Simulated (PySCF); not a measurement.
# SbO at other levels of theory

What do other methods print for SbO?

The runs use PySCF 2.14.0; each script names its method and basis.

8 further runs of the same task are left out: 2 for a known fault of the program, 6 that didn't finish.

## (1) The system as given

SbO: 2 atoms, charge 0, spin multiplicity 2.

Bond lengths: Sb1–O2 1.965 Å.

## (2) Base script

File input.py:

```python
from pyscf import gto, scf, mp

mol = gto.M(
    atom='Sb 0 0 0; O 0 0 1.965',
    basis='def2-svpd',
    ecp={'Sb': 'def2-svpd'},
    charge=0,
    spin=1,
    verbose=4,
)
mf = scf.UHF(mol)
mf.kernel()
mp.MP2(mf, frozen=5).kernel()
mf.dip_moment()
print('orbital energies (hartree):', [e[max(0, n-3):n+3].round(4) for e, n in zip(mf.mo_energy, mol.nelec)])
```

On the command line:

```bash
$ python input.py
```

The log of the run:

```text
PySCF version 2.14.0

[INPUT] verbose = 4
[INPUT] num. atoms = 2
[INPUT] num. electrons = 31
[INPUT] charge = 0
[INPUT] spin (= nelec alpha-beta = 2S) = 1
[INPUT] symmetry False subgroup None
[INPUT] Mole.unit = angstrom
[INPUT] Symbol           X                Y                Z      unit          X                Y                Z       unit  Magmom
[INPUT]  1 Sb     0.000000000000   0.000000000000   0.000000000000 AA    0.000000000000   0.000000000000   0.000000000000 Bohr   0.0
[INPUT]  2 O      0.000000000000   0.000000000000   1.965000000000 AA    0.000000000000   0.000000000000   3.713311834770 Bohr   0.0

nuclear repulsion = 49.5514538469618
number of shells = 21
number of NR pGTOs = 100
number of NR cGTOs = 55
basis = def2-svpd
ecp = {'Sb': 'def2-svpd'}

******** <class 'pyscf.scf.uhf.UHF'> ********
method = UHF
initial guess = minao
damping factor = 0
level_shift factor = 0
DIIS = <class 'pyscf.scf.diis.CDIIS'>
diis_start_cycle = 1
diis_space = 8
diis_damp = 0
SCF conv_tol = 1e-09
SCF conv_tol_grad = None
SCF max_cycles = 50
direct_scf = True
direct_scf_tol = 1e-13
number electrons alpha = 16  beta = 15
Set gradient conv threshold to 3.16228e-05
init E= -287.584498972677

[... the frontier-level lines of each cycle are left out ...]

cycle= 1 E= -313.35356962758  delta_E= -25.8  |g|= 1.21  |ddm|= 6.75
cycle= 2 E= -313.676473968066  delta_E= -0.323  |g|= 0.85  |ddm|= 3.13
cycle= 3 E= -313.914380003935  delta_E= -0.238  |g|= 0.356  |ddm|= 0.866
cycle= 4 E= -313.970536472611  delta_E= -0.0562  |g|= 0.0825  |ddm|= 0.284
cycle= 5 E= -313.974178712655  delta_E= -0.00364  |g|= 0.0151  |ddm|= 0.0869
cycle= 6 E= -313.97474266956  delta_E= -0.000564  |g|= 0.00832  |ddm|= 0.0509
cycle= 7 E= -313.975029950815  delta_E= -0.000287  |g|= 0.00506  |ddm|= 0.0349
cycle= 8 E= -313.975203861783  delta_E= -0.000174  |g|= 0.00276  |ddm|= 0.0347
cycle= 9 E= -313.975253213113  delta_E= -4.94e-05  |g|= 0.0022  |ddm|= 0.0129
cycle= 10 E= -313.975283850246  delta_E= -3.06e-05  |g|= 0.00218  |ddm|= 0.00817
cycle= 11 E= -313.97527872121  delta_E= 5.13e-06  |g|= 0.00213  |ddm|= 0.00149
cycle= 12 E= -313.975267339616  delta_E= 1.14e-05  |g|= 0.00181  |ddm|= 0.00437
cycle= 13 E= -313.975265325676  delta_E= 2.01e-06  |g|= 0.000957  |ddm|= 0.0118
cycle= 14 E= -313.975272711082  delta_E= -7.39e-06  |g|= 0.000381  |ddm|= 0.0117
cycle= 15 E= -313.975273261848  delta_E= -5.51e-07  |g|= 0.000295  |ddm|= 0.00164
cycle= 16 E= -313.975273742981  delta_E= -4.81e-07  |g|= 0.0002  |ddm|= 0.00185
cycle= 17 E= -313.975274073963  delta_E= -3.31e-07  |g|= 0.000128  |ddm|= 0.0024
cycle= 18 E= -313.975274127262  delta_E= -5.33e-08  |g|= 4.71e-05  |ddm|= 0.000964
cycle= 19 E= -313.975274133518  delta_E= -6.26e-09  |g|= 1.12e-05  |ddm|= 0.000296
cycle= 20 E= -313.975274133595  delta_E= -7.75e-11  |g|= 5.89e-06  |ddm|= 4.88e-05
Extra cycle  E= -313.975274133677  delta_E= -8.14e-11  |g|= 5.91e-06  |ddm|= 1.15e-05
converged SCF energy = -313.975274133677  <S^2> = 0.76652854  2S+1 = 2.0164608

******** <class 'pyscf.mp.ump2.UMP2'> ********
nocc = (np.int64(11), np.int64(10)), nmo = (50, 50)
frozen orbitals 5
E(UMP2) = -314.317902195506  E_corr = -0.34262806182991
E(SCS-UMP2) = -314.301214471827  E_corr = -0.325940338150145
E_corr(same-spin) = -0.0983230800527856
E_corr(oppo-spin) = -0.244304981777125
Dipole moment(X, Y, Z, Debye): -0.00000, -0.00000, -5.45159
orbital energies (hartree): [array([-0.4422, -0.4131, -0.3311, -0.0444,  0.0653,  0.0751]), array([-0.4245, -0.4089, -0.3983, -0.0301,  0.0077,  0.0735])]
```

Wall time 1.9 s (1 thread, shared host).

Base result: E(SCF) = -313.975274 Eh, E(MP2) − E(SCF) = -0.34263 Eh, ⟨S²⟩ = 0.767, μ = 5.45 D (of the SCF density).

The bond length is a typed value, not an optimised one.

## (3) Stability test

Edit 1 changes step after the SCF: mp2 → stability.

input.py: that of step 2 with these lines changed.

```diff
@@ -1,2 +1,2 @@
-from pyscf import gto, scf, mp
+from pyscf import gto, scf
 
@@ -12,3 +12,3 @@
 mf.kernel()
-mp.MP2(mf, frozen=5).kernel()
+mf.stability(internal=True, external=True)
 mf.dip_moment()
```

On the command line:

```bash
$ python input.py
```

The log of the run:

```text
[... 36 set-up lines left out, the same as in an earlier log ...]
init E= -287.584498972677

[... the frontier-level lines of each cycle are left out ...]

cycle= 1 E= -313.35356962758  delta_E= -25.8  |g|= 1.21  |ddm|= 6.75
cycle= 2 E= -313.676473968066  delta_E= -0.323  |g|= 0.85  |ddm|= 3.13
cycle= 3 E= -313.914380003935  delta_E= -0.238  |g|= 0.356  |ddm|= 0.866
cycle= 4 E= -313.970536472611  delta_E= -0.0562  |g|= 0.0825  |ddm|= 0.284
cycle= 5 E= -313.974178712655  delta_E= -0.00364  |g|= 0.0151  |ddm|= 0.0869
cycle= 6 E= -313.97474266956  delta_E= -0.000564  |g|= 0.00832  |ddm|= 0.0509
cycle= 7 E= -313.975029950815  delta_E= -0.000287  |g|= 0.00506  |ddm|= 0.0349
cycle= 8 E= -313.975203861783  delta_E= -0.000174  |g|= 0.00276  |ddm|= 0.0347
cycle= 9 E= -313.975253213113  delta_E= -4.94e-05  |g|= 0.0022  |ddm|= 0.0129
cycle= 10 E= -313.975283850246  delta_E= -3.06e-05  |g|= 0.00218  |ddm|= 0.00817
cycle= 11 E= -313.97527872121  delta_E= 5.13e-06  |g|= 0.00213  |ddm|= 0.00149
cycle= 12 E= -313.975267339616  delta_E= 1.14e-05  |g|= 0.00181  |ddm|= 0.00437
cycle= 13 E= -313.975265325676  delta_E= 2.01e-06  |g|= 0.000957  |ddm|= 0.0118
cycle= 14 E= -313.975272711082  delta_E= -7.39e-06  |g|= 0.000381  |ddm|= 0.0117
cycle= 15 E= -313.975273261848  delta_E= -5.51e-07  |g|= 0.000295  |ddm|= 0.00164
cycle= 16 E= -313.975273742981  delta_E= -4.81e-07  |g|= 0.0002  |ddm|= 0.00185
cycle= 17 E= -313.975274073963  delta_E= -3.31e-07  |g|= 0.000128  |ddm|= 0.0024
cycle= 18 E= -313.975274127262  delta_E= -5.33e-08  |g|= 4.71e-05  |ddm|= 0.000964
cycle= 19 E= -313.975274133518  delta_E= -6.26e-09  |g|= 1.12e-05  |ddm|= 0.000296
cycle= 20 E= -313.975274133595  delta_E= -7.75e-11  |g|= 5.89e-06  |ddm|= 4.88e-05
Extra cycle  E= -313.975274133677  delta_E= -8.14e-11  |g|= 5.91e-06  |ddm|= 1.15e-05
converged SCF energy = -313.975274133677  <S^2> = 0.76652854  2S+1 = 2.0164608
uhf_internal: lowest eigs of H = [-1.70332810e-01 -8.57833256e-03  4.24421291e-05]
<class 'pyscf.scf.uhf.UHF'> wavefunction has an internal instability
uhf_real2complex: lowest eigs of H = [0.00958435 0.03763612 0.06554016]
<class 'pyscf.scf.uhf.UHF'> wavefunction is stable in the real -> complex stability analysis
uhf_external: lowest eigs of H = [-0.0856417  -0.00105363 -0.00028531]
<class 'pyscf.scf.uhf.UHF'> wavefunction has an UHF/UKS -> GHF/GKS instability
Dipole moment(X, Y, Z, Debye): -0.00000, -0.00000, -5.45159
orbital energies (hartree): [array([-0.4422, -0.4131, -0.3311, -0.0444,  0.0653,  0.0751]), array([-0.4245, -0.4089, -0.3983, -0.0301,  0.0077,  0.0735])]
```

Run time: 3.5 s. Hardware: 1 thread, shared host.

This run: E(SCF) = -313.975274 Eh (no change), ⟨S²⟩ = 0.767, μ = 5.45 D, internal unstable; real -> complex stable; UHF/UKS -> GHF/GKS unstable.

A lower solution of the same kind exists, so this energy is an upper bound.

## (4) ROHF

Edit 2 changes SCF type: UHF → ROHF.

File input.py:

```python
from pyscf import gto, scf, mp

mol = gto.M(
    atom='Sb 0 0 0; O 0 0 1.965',
    basis='def2-svpd',
    ecp={'Sb': 'def2-svpd'},
    charge=0,
    spin=1,
    verbose=4,
)
mf = scf.ROHF(mol)
mf.kernel()
mp.MP2(mf, frozen=5).kernel()
mf.dip_moment()
print('orbital energies (hartree):', mf.mo_energy[..., max(0, mol.nelec[1]-3):mol.nelec[0]+3].round(4))
```

On the command line:

```bash
$ python input.py
```

The log of the run:

```text
[... 20 set-up lines left out, the same as in an earlier log ...]
******** <class 'pyscf.scf.rohf.ROHF'> ********
method = ROHF
[... 12 set-up lines left out, the same as in an earlier log ...]
num. doubly occ = 15  num. singly occ = 1
[... 1 set-up line left out, the same as in an earlier log ...]
init E= -287.584498972677

WARN: HOMO -0.736531177797281 >= LUMO -0.736531177797273

cycle= 1 E= -313.35356962758  delta_E= -25.8  |g|= 1.67  |ddm|= 6.75
  HOMO = -0.0418748605647359  LUMO = 0.0563849701145003  gap/eV = 2.67379
cycle= 2 E= -313.61506412441  delta_E= -0.261  |g|= 1.26  |ddm|= 3.17
  HOMO = -0.112804406311799  LUMO = -0.000243572599952557  gap/eV = 3.06294
cycle= 3 E= -313.882108874048  delta_E= -0.267  |g|= 0.572  |ddm|= 0.966
  HOMO = -0.164820738910112  LUMO = -0.0418917740138625  gap/eV = 3.34507
cycle= 4 E= -313.962438719698  delta_E= -0.0803  |g|= 0.163  |ddm|= 0.364
  HOMO = -0.158597856101554  LUMO = -0.0381614377596442  gap/eV = 3.27724
cycle= 5 E= -313.969764065407  delta_E= -0.00733  |g|= 0.0341  |ddm|= 0.109
  HOMO = -0.15669073977713  LUMO = -0.0375121942186283  gap/eV = 3.24301
cycle= 6 E= -313.970917208743  delta_E= -0.00115  |g|= 0.014  |ddm|= 0.071
  HOMO = -0.158134525768837  LUMO = -0.0373828484964775  gap/eV = 3.28582
cycle= 7 E= -313.971213849704  delta_E= -0.000297  |g|= 0.00497  |ddm|= 0.0382
  HOMO = -0.157758288623882  LUMO = -0.0367843587059866  gap/eV = 3.29187
cycle= 8 E= -313.971262558802  delta_E= -4.87e-05  |g|= 0.00084  |ddm|= 0.019
  HOMO = -0.157823372617514  LUMO = -0.0367588442532778  gap/eV = 3.29433
cycle= 9 E= -313.971263374691  delta_E= -8.16e-07  |g|= 0.000161  |ddm|= 0.00214
  HOMO = -0.157895594355086  LUMO = -0.0367717214771375  gap/eV = 3.29595
cycle= 10 E= -313.971263395307  delta_E= -2.06e-08  |g|= 4.53e-05  |ddm|= 0.000348
  HOMO = -0.157889197417589  LUMO = -0.0367626025303132  gap/eV = 3.29602
cycle= 11 E= -313.971263397642  delta_E= -2.33e-09  |g|= 2.65e-05  |ddm|= 0.000162
  HOMO = -0.157888759119242  LUMO = -0.036761802490215  gap/eV = 3.29603
cycle= 12 E= -313.971263399422  delta_E= -1.78e-09  |g|= 1.67e-05  |ddm|= 6.55e-05
  HOMO = -0.157890021965102  LUMO = -0.0367599275799115  gap/eV = 3.29612
cycle= 13 E= -313.971263400741  delta_E= -1.32e-09  |g|= 7.19e-06  |ddm|= 0.000103
  HOMO = -0.157890104648889  LUMO = -0.0367583691225164  gap/eV = 3.29616
cycle= 14 E= -313.971263400923  delta_E= -1.82e-10  |g|= 4.68e-06  |ddm|= 4.74e-05
  HOMO = -0.157890111427282  LUMO = -0.0367585078169093  gap/eV = 3.29616
Extra cycle  E= -313.971263400924  delta_E= -1.14e-12  |g|= 5.6e-06  |ddm|= 6.73e-06
converged SCF energy = -313.971263400924

WARN: RMP2 method does not support ROHF method. ROHF object is converted to UHF object and UMP2 method is called.

******** <class 'pyscf.mp.ump2.UMP2'> ********
nocc = (np.int64(11), np.int64(10)), nmo = (50, 50)
frozen orbitals 5
E(UMP2) = -314.315904793432  E_corr = -0.344641392507429
E(SCS-UMP2) = -314.299506356136  E_corr = -0.328242955211114
E_corr(same-spin) = -0.0984539028436164
E_corr(oppo-spin) = -0.246187489663812
Dipole moment(X, Y, Z, Debye):  0.00000, -0.00000, -5.42465
orbital energies (hartree): [-0.4502 -0.4329 -0.4031 -0.1579 -0.0368  0.07    0.0786]
```

Run time: 1.7 s. Hardware: 1 thread, shared host.

Result: E(SCF) = -313.971263 Eh (+0.1091 eV from the base), 14 cycles, E(MP2) − E(SCF) = -0.34464 Eh, μ = 5.42 D (of the SCF density).

On these ROHF orbitals the MP2 class gives a UMP2 expression without the singles term, not ROMP2.

## (5) Lc_wpbe (UKS)

Edit 3 changes functional: none (Hartree–Fock) → lc_wpbe; SCF type: UHF → UKS; step after the SCF: mp2 → analyze.

input.py: that of step 2 with these lines changed.

```diff
@@ -1,2 +1,2 @@
-from pyscf import gto, scf, mp
+from pyscf import gto, dft
 
@@ -10,5 +10,5 @@
 )
-mf = scf.UHF(mol)
+mf = dft.UKS(mol, xc='lc_wpbe')
 mf.kernel()
-mp.MP2(mf, frozen=5).kernel()
+mf.mulliken_pop()
 mf.dip_moment()
```

On the command line:

```bash
$ python input.py
```

The log of the run:

```text
[... 20 set-up lines left out, the same as in an earlier log ...]
******** <class 'pyscf.dft.uks.UKS'> ********
method = UKS
[... 13 set-up lines left out, the same as in an earlier log ...]
XC library pyscf.dft.libxc version 7.0.0
    S. Lehtola, C. Steigemann, M. J.T. Oliveira, and M. A.L. Marques.,  SoftwareX 7, 1–5 (2018)
XC functionals = lc_wpbe
    O. A. Vydrov and G. E. Scuseria.,  J. Chem. Phys. 125, 234109 (2006)
radial grids:
    Treutler-Ahlrichs [JCP 102, 346 (1995); DOI:10.1063/1.469408] (M4) radial grids
[... 1 set-up line left out, the same as in an earlier log ...]
becke partition: Becke, JCP 88, 2547 (1988); DOI:10.1063/1.454033
pruning grids: <function nwchem_prune>
grids dens level: 3
symmetrized grids: False
atomic radii adjust function: <function treutler_atomic_radii_adjust>
small_rho_cutoff = 0
[... 1 set-up line left out, the same as in an earlier log ...]
tot grids = 36040
init E= -289.584333044824

[... the frontier-level lines of each cycle are left out ...]

cycle= 1 E= -314.103383556538  delta_E= -24.5  |g|= 1.77  |ddm|= 7.09
cycle= 2 E= -313.813916768645  delta_E= 0.289  |g|= 1.89  |ddm|= 4.24
cycle= 3 E= -315.16059333663  delta_E= -1.35  |g|= 0.613  |ddm|= 1.61
cycle= 4 E= -315.29517064005  delta_E= -0.135  |g|= 0.24  |ddm|= 0.513
cycle= 5 E= -315.320462015202  delta_E= -0.0253  |g|= 0.0225  |ddm|= 0.186
cycle= 6 E= -315.321259227465  delta_E= -0.000797  |g|= 0.0101  |ddm|= 0.0631
cycle= 7 E= -315.321486272022  delta_E= -0.000227  |g|= 0.0038  |ddm|= 0.0351
cycle= 8 E= -315.321556202589  delta_E= -6.99e-05  |g|= 0.00199  |ddm|= 0.0187
cycle= 9 E= -315.321583281094  delta_E= -2.71e-05  |g|= 0.00134  |ddm|= 0.0105
cycle= 10 E= -315.32160073972  delta_E= -1.75e-05  |g|= 0.00116  |ddm|= 0.00876
[... 18 lines of further cycles left out ...]
cycle= 29 E= -315.32143602237  delta_E= -0.00039  |g|= 0.0331  |ddm|= 0.0128
cycle= 30 E= -315.321003330123  delta_E= 0.000433  |g|= 0.0402  |ddm|= 0.0233
cycle= 31 E= -315.320089950212  delta_E= 0.000913  |g|= 0.0479  |ddm|= 0.0683
cycle= 32 E= -315.322259574666  delta_E= -0.00217  |g|= 0.000619  |ddm|= 0.175
cycle= 33 E= -315.322261481947  delta_E= -1.91e-06  |g|= 0.000192  |ddm|= 0.00612
cycle= 34 E= -315.322262087991  delta_E= -6.06e-07  |g|= 0.00012  |ddm|= 0.00385
cycle= 35 E= -315.322261991462  delta_E= 9.65e-08  |g|= 4.14e-05  |ddm|= 0.0059
cycle= 36 E= -315.322262007736  delta_E= -1.63e-08  |g|= 2.36e-05  |ddm|= 0.000764
cycle= 37 E= -315.322261927415  delta_E= 8.03e-08  |g|= 3.32e-06  |ddm|= 0.000344
cycle= 38 E= -315.322261927534  delta_E= -1.19e-10  |g|= 9.1e-07  |ddm|= 6.51e-05
Extra cycle  E= -315.322261927535  delta_E= -1.48e-12  |g|= 1.09e-06  |ddm|= 2.3e-06
converged SCF energy = -315.322261927535  <S^2> = 0.98172723  2S+1 = 2.2196641
 ** Mulliken pop       alpha | beta **
pop of  0 Sb 4s        1.05545 | 1.05556
pop of  0 Sb 5s       -0.03726 | -0.03657
pop of  0 Sb 6s        0.67174 | 0.71167
pop of  0 Sb 7s        0.23494 | 0.17876
pop of  0 Sb 8s       -0.00418 | 0.01658
pop of  0 Sb 4px       0.49227 | 0.50347
pop of  0 Sb 4py       0.47934 | 0.50268
pop of  0 Sb 4pz       0.49268 | 0.49371
pop of  0 Sb 5px       0.50997 | 0.49547
pop of  0 Sb 5py       0.52731 | 0.49685
pop of  0 Sb 5pz       0.50966 | 0.50860
pop of  0 Sb 6px       0.28878 | 0.05156
pop of  0 Sb 6py       0.54459 | 0.06699
pop of  0 Sb 6pz       0.26129 | 0.24188
pop of  0 Sb 7px       0.19964 | 0.01689
pop of  0 Sb 7py       0.44751 | 0.02674
pop of  0 Sb 7pz       0.06562 | 0.04120
pop of  0 Sb 4dxy      0.97410 | 0.97830
pop of  0 Sb 4dyz      0.97616 | 0.97853
pop of  0 Sb 4dz^2     0.97569 | 0.97763
pop of  0 Sb 4dxz      0.97531 | 0.97778
pop of  0 Sb 4dx2-y2    0.97414 | 0.97833
pop of  0 Sb 5dxy      0.02635 | 0.02212
pop of  0 Sb 5dyz      0.04384 | 0.03551
pop of  0 Sb 5dz^2     0.04122 | 0.03392
pop of  0 Sb 5dxz      0.03623 | 0.03430
pop of  0 Sb 5dx2-y2    0.02643 | 0.02232
pop of  0 Sb 6dxy     -0.00042 | -0.00041
pop of  0 Sb 6dyz      0.00397 | -0.00448
pop of  0 Sb 6dz^2    -0.00325 | -0.00258
pop of  0 Sb 6dxz     -0.00035 | -0.00417
pop of  0 Sb 6dx2-y2   -0.00032 | -0.00039
pop of  1 O 1s        0.99463 | 0.99461
pop of  1 O 2s        0.55840 | 0.56304
pop of  1 O 3s        0.39333 | 0.39155
pop of  1 O 4s        0.07957 | 0.07367
pop of  1 O 2px       0.24349 | 0.51675
pop of  1 O 2py       0.56628 | 0.47708
pop of  1 O 2pz       0.41874 | 0.44487
pop of  1 O 3px       0.19518 | 0.34240
pop of  1 O 3py       0.36492 | 0.33819
pop of  1 O 3pz       0.26648 | 0.28335
pop of  1 O 4px       0.05176 | 0.05826
pop of  1 O 4py       0.04258 | 0.07287
pop of  1 O 4pz       0.02211 | 0.02659
pop of  1 O 3dxy      0.00000 | 0.00000
pop of  1 O 3dyz      0.00052 | 0.00063
pop of  1 O 3dz^2     0.00123 | 0.00120
pop of  1 O 3dxz      0.00080 | 0.00057
pop of  1 O 3dx2-y2    0.00001 | 0.00007
pop of  1 O 4dxy     -0.00002 | 0.00000
pop of  1 O 4dyz     -0.00327 | 0.00840
pop of  1 O 4dz^2     0.00164 | 0.00041
pop of  1 O 4dxz      0.01319 | 0.00670
pop of  1 O 4dx2-y2   -0.00001 | 0.00002
In total            16.00000 | 15.00000
 ** Mulliken atomic charges   ( Nelec_alpha | Nelec_beta ) **
charge of  0Sb =      0.81282  (    11.78845     10.39873 )
charge of  1O =     -0.81282  (     4.21155      4.60127 )
Dipole moment(X, Y, Z, Debye): -0.00000,  0.00000, -4.21993
orbital energies (hartree): [array([-0.4323, -0.3834, -0.3166, -0.0637,  0.039 ,  0.0703]), array([-0.4501, -0.4316, -0.4077, -0.0494, -0.0256,  0.0508])]
```

Run time: 19 s. Hardware: 1 thread, shared host.

This run: E(SCF) = -315.322262 Eh, ⟨S²⟩ = 0.982, μ = 4.22 D.

## (6) All runs together

```csv
run,E(SCF) (hartree),from base (eV),cycles,"gap, α spin (eV)",SCF dipole (D),after the SCF
base,-313.975274,0,20,7.80,5.45,"MP2 correlation -9.323 eV, core frozen"
stability test,-313.975274,0.0000,20,7.80,5.45,"unstable: internal, UHF/UKS -> GHF/GKS"
ROHF,-313.971263,+0.1091,14,n/a,5.42,"MP2 correlation -9.378 eV, core frozen"
lc_wpbe (UKS),-315.322262,not comparable,38,6.88,4.22,n/a
```

Wall time on 1 thread, shared host, start-up included: base 1.9 s; stability test 3.5 s; ROHF 1.7 s; lc_wpbe (UKS) 19 s.

What this shows: Total energies of different functionals can't be compared with each other; differences within one functional can. The dearest run is “lc_wpbe (UKS)”, at 19 s against 1.9 s.
